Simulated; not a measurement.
# Hf3Te2: F on a Te site

What does F on a Te site do to the electrons of Hf3Te2 (I4/mmm host)? The defect is relaxed in a supercell and its densities are compared with the perfect crystal's.

Program: an electronic-structure code. Level of theory: DFT PBE, scalar-relativistic, plane waves, PAW. These are calculated values, not measurements.

1 further run of the same task is left out (it didn't finish).

## 1. The structure to begin with

The structure is tetragonal, space group I4/mmm (No. 139). Conventional cell: a = 3.684 Å, b = 3.684 Å, c = 18.717 Å, α = 90.00°, β = 90.00°, γ = 90.00°. Around Hf (site symmetry 4mm) lie 4 Te at 2.92 Å and 4 Hf at 3.13 Å. Around Hf (site symmetry 4/mmm) lie 2 Te at 3.04 Å and 8 Hf at 3.13 Å. Te (site symmetry 4mm) has 5 Hf at 2.92 to 3.04 Å in its first shell of neighbours.

Coordinates:

```
Hf Te
1.0
    -7.36730   -7.36730    0.00000
     5.52548   -1.84183   -9.35844
     9.20913   -5.52548    9.35844
Hf Te
36 24
Direct
  0.84873 0.28987 0.10506
  0.68207 0.95654 0.77173
  0.51540 0.62321 0.43840
  0.84873 0.78987 0.60506
  0.68207 0.45654 0.27173
  0.34873 0.28987 0.10506
  0.18207 0.95654 0.77173
  0.51540 0.12321 0.93840
  0.34873 0.78987 0.60506
  0.01540 0.62321 0.43840
  0.18207 0.45654 0.27173
  0.01540 0.12321 0.93840
  0.98460 0.87679 0.06160
  0.81793 0.54346 0.72827
  0.98460 0.37679 0.56160
  0.65127 0.21013 0.39494
  0.48460 0.87679 0.06160
  0.81793 0.04346 0.22827
  0.65127 0.71013 0.89494
  0.31793 0.54346 0.72827
  0.15127 0.21013 0.39494
  0.48460 0.37679 0.56160
  0.31793 0.04346 0.22827
  0.15127 0.71013 0.89494
  0.91667 0.83333 0.83333
  0.75000 0.50000 0.50000
  0.58333 0.16667 0.16667
  0.91667 0.33333 0.33333
  0.75000 0.00000 0.00000
  0.41667 0.83333 0.83333
  0.25000 0.50000 0.50000
  0.58333 0.66667 0.66667
  0.41667 0.33333 0.33333
  0.08333 0.16667 0.16667
  0.25000 0.00000 0.00000
  0.08333 0.66667 0.66667
  0.94375 0.54998 0.22501
  0.77708 0.21664 0.89168
  0.94375 0.04998 0.72501
  0.61041 0.88331 0.55834
  0.44375 0.54998 0.22501
  0.77708 0.71664 0.39168
  0.61041 0.38331 0.05835
  0.27708 0.21664 0.89168
  0.11041 0.88331 0.55835
  0.44375 0.04998 0.72501
  0.27708 0.71664 0.39168
  0.11041 0.38331 0.05834
  0.88959 0.61669 0.94166
  0.72292 0.28336 0.60832
  0.55625 0.95002 0.27499
  0.88959 0.11669 0.44166
  0.72292 0.78336 0.10832
  0.38959 0.61669 0.94165
  0.22292 0.28336 0.60832
  0.55625 0.45002 0.77499
  0.38959 0.11669 0.44166
  0.05625 0.95002 0.27499
  0.22292 0.78336 0.10832
  0.05625 0.45002 0.77499
```

The runs take a perfect supercell of 60 atoms; the defect goes to fractional position (0.944, 0.550, 0.225).

## 2. The perfect supercell

input.yaml reads:

```yaml
crystal:
  lattice:
    - [-7.367304, -7.367304, 1.0e-06]
    - [5.525478, -1.841826, -9.358436]
    - [9.20913, -5.525478, 9.358435]
  atoms:
    - { symbol: Hf, position: [0.848734, 0.289873, 0.105063] }
    - { symbol: Hf, position: [0.682068, 0.956539, 0.771731] }
    - { symbol: Hf, position: [0.515401, 0.623206, 0.438397] }
    - { symbol: Hf, position: [0.848734, 0.789873, 0.605063] }
    - { symbol: Hf, position: [0.682068, 0.456539, 0.271731] }
    - { symbol: Hf, position: [0.348734, 0.289873, 0.105063] }
    - { symbol: Hf, position: [0.182068, 0.956539, 0.771731] }
    - { symbol: Hf, position: [0.515401, 0.123206, 0.938397] }
    - { symbol: Hf, position: [0.348734, 0.789873, 0.605063] }
    - { symbol: Hf, position: [0.015401, 0.623206, 0.438397] }
    - { symbol: Hf, position: [0.182068, 0.456539, 0.271731] }
    - { symbol: Hf, position: [0.015401, 0.123206, 0.938397] }
    - { symbol: Hf, position: [0.984599, 0.876794, 0.061603] }
    - { symbol: Hf, position: [0.817932, 0.543461, 0.728269] }
    - { symbol: Hf, position: [0.984599, 0.376794, 0.561603] }
    - { symbol: Hf, position: [0.651266, 0.210127, 0.394937] }
    - { symbol: Hf, position: [0.484599, 0.876794, 0.061603] }
    - { symbol: Hf, position: [0.817932, 0.043461, 0.228269] }
    - { symbol: Hf, position: [0.651266, 0.710127, 0.894937] }
    - { symbol: Hf, position: [0.317932, 0.543461, 0.728269] }
    - { symbol: Hf, position: [0.151266, 0.210127, 0.394937] }
    - { symbol: Hf, position: [0.484599, 0.376794, 0.561603] }
    - { symbol: Hf, position: [0.317932, 0.043461, 0.228269] }
    - { symbol: Hf, position: [0.151266, 0.710127, 0.894937] }
    - { symbol: Hf, position: [0.916667, 0.833333, 0.833334] }
    - { symbol: Hf, position: [0.75, 0.5, 0.5] }
    - { symbol: Hf, position: [0.583333, 0.166667, 0.166666] }
    - { symbol: Hf, position: [0.916667, 0.333333, 0.333334] }
    - { symbol: Hf, position: [0.75, 0.0, 0.0] }
    - { symbol: Hf, position: [0.416667, 0.833333, 0.833334] }
    - { symbol: Hf, position: [0.25, 0.5, 0.5] }
    - { symbol: Hf, position: [0.583333, 0.666667, 0.666666] }
    - { symbol: Hf, position: [0.416667, 0.333333, 0.333334] }
    - { symbol: Hf, position: [0.083333, 0.166667, 0.166666] }
    - { symbol: Hf, position: [0.25, 0.0, 0.0] }
    - { symbol: Hf, position: [0.083333, 0.666667, 0.666666] }
    - { symbol: Te, position: [0.943747, 0.549977, 0.225011] }
    - { symbol: Te, position: [0.777081, 0.216643, 0.891679] }
    - { symbol: Te, position: [0.943747, 0.049977, 0.725011] }
    - { symbol: Te, position: [0.610414, 0.88331, 0.558345] }
    - { symbol: Te, position: [0.443747, 0.549977, 0.225011] }
    - { symbol: Te, position: [0.777081, 0.716643, 0.391679] }
    - { symbol: Te, position: [0.610414, 0.38331, 0.058345] }
    - { symbol: Te, position: [0.277081, 0.216643, 0.891679] }
    - { symbol: Te, position: [0.110414, 0.88331, 0.558345] }
    - { symbol: Te, position: [0.443747, 0.049977, 0.725011] }
    - { symbol: Te, position: [0.277081, 0.716643, 0.391679] }
    - { symbol: Te, position: [0.110414, 0.38331, 0.058345] }
    - { symbol: Te, position: [0.889586, 0.61669, 0.941655] }
    - { symbol: Te, position: [0.722919, 0.283357, 0.608321] }
    - { symbol: Te, position: [0.556253, 0.950023, 0.274989] }
    - { symbol: Te, position: [0.889586, 0.11669, 0.441655] }
    - { symbol: Te, position: [0.722919, 0.783357, 0.108321] }
    - { symbol: Te, position: [0.389586, 0.61669, 0.941655] }
    - { symbol: Te, position: [0.222919, 0.283357, 0.608321] }
    - { symbol: Te, position: [0.556253, 0.450023, 0.774989] }
    - { symbol: Te, position: [0.389586, 0.11669, 0.441655] }
    - { symbol: Te, position: [0.056253, 0.950023, 0.274989] }
    - { symbol: Te, position: [0.222919, 0.783357, 0.108321] }
    - { symbol: Te, position: [0.056253, 0.450023, 0.774989] }
basis:
  ecutwfc: 420
  fft_grid_basis: typed
kpoints:
  mp_grid: { grid: [1, 1, 1] }
hamiltonian:
  xc: pbe
  pseudopotentials: { kind: paw }
scf:
  occupations: { method: gaussian, width: 0.05 }
output:
  forces: true
  stress: false
  eigenvalues: true
  bader: false
  write_density: true
  volumetric_format: npy
```

Command:

```bash
> dft run input.yaml --threads 8 --pin off --max-ram 16384MiB --backend cpu --events-out ev --progress --plain --runs-dir out
```

Output (excerpt; [...] marks lines left out):

```text
Warning: the atoms were moved onto the symmetric positions of the space group found under crystal.symmetry.tolerance 1.0e-5 (fractional; no operation is sought that the atoms, as they stand in a round, miss by more than twice it, and no atom is moved by as much as it), and the run uses [...]
Warning: RAYON_NUM_THREADS=8 ignored (pool sized by the plan → 8); use --threads N
[...]
Pseudopotentials: kind: paw
Pseudopotential: Hf, paw, valence charge 26, recommended cutoff 420 eV (normal), Hf.paw
Pseudopotential: Te, paw, valence charge 16, recommended cutoff 420 eV (normal), Te.paw
Functional definition: PBE
[...]
Crystal: 60 atoms, lattice volume = 1523.848 Å³
Basis set: ecut = 420 eV, 29829 PW (Γ), exchange–correlation on 144×150×192 points (8 copies of the dense FFT grid, shifted against one another)
[...]
SCF iter   1: F=—  HF=-733524.582416 eV  |F-HF|=—  |Δ(HF+E_count)|=         —  Δρ=5.44e-3  dr2=2.06e0  ethr=1.77e-3  ⟨swp⟩=6.0  Hψ=2789  notcnv=0
[...]
SCF iter  10: F=-733524.362623 eV  HF=-733524.362623 eV  |F-HF|=1.09e-8  |Δ(HF+E_count)|=   1.57e-8  Δρ=1.10e-6  dr2=1.29e-8  ethr=7.58e-12  ⟨swp⟩=10.0  Hψ=3554  notcnv=0
[...]
SCF converged after 10 iterations
Free energy (F): -733524.362623 eV
[...]
E sigma→0 (E₀):  -733524.325204 eV
Entropy (-TS):   -0.074839 eV (-1.247 meV/atom)
Fermi energy:    15.417444 eV
[...]
--- Forces (eV/Å), atoms counted from 1 ---
  atom   1  Hf    -0.00645344    -0.03733565     0.24699731
  atom   2  Hf    -0.00645344    -0.03733565     0.24699731
  atom   3  Hf    -0.00645344    -0.03733565     0.24699731
  atom   4  Hf    -0.00645344    -0.03733565     0.24699731
  atom   5  Hf    -0.00645344    -0.03733565     0.24699731
  atom   6  Hf    -0.00645344    -0.03733565     0.24699731
  atom   7  Hf    -0.00645344    -0.03733565     0.24699731
  atom   8  Hf    -0.00645344    -0.03733565     0.24699731
[...]
--- Band table (eV) ---
[...]
```

Hardware: 8 threads of Arm Neoverse V2, shared host; peak memory 3 GiB.

(Continued in part 2 of 3.)
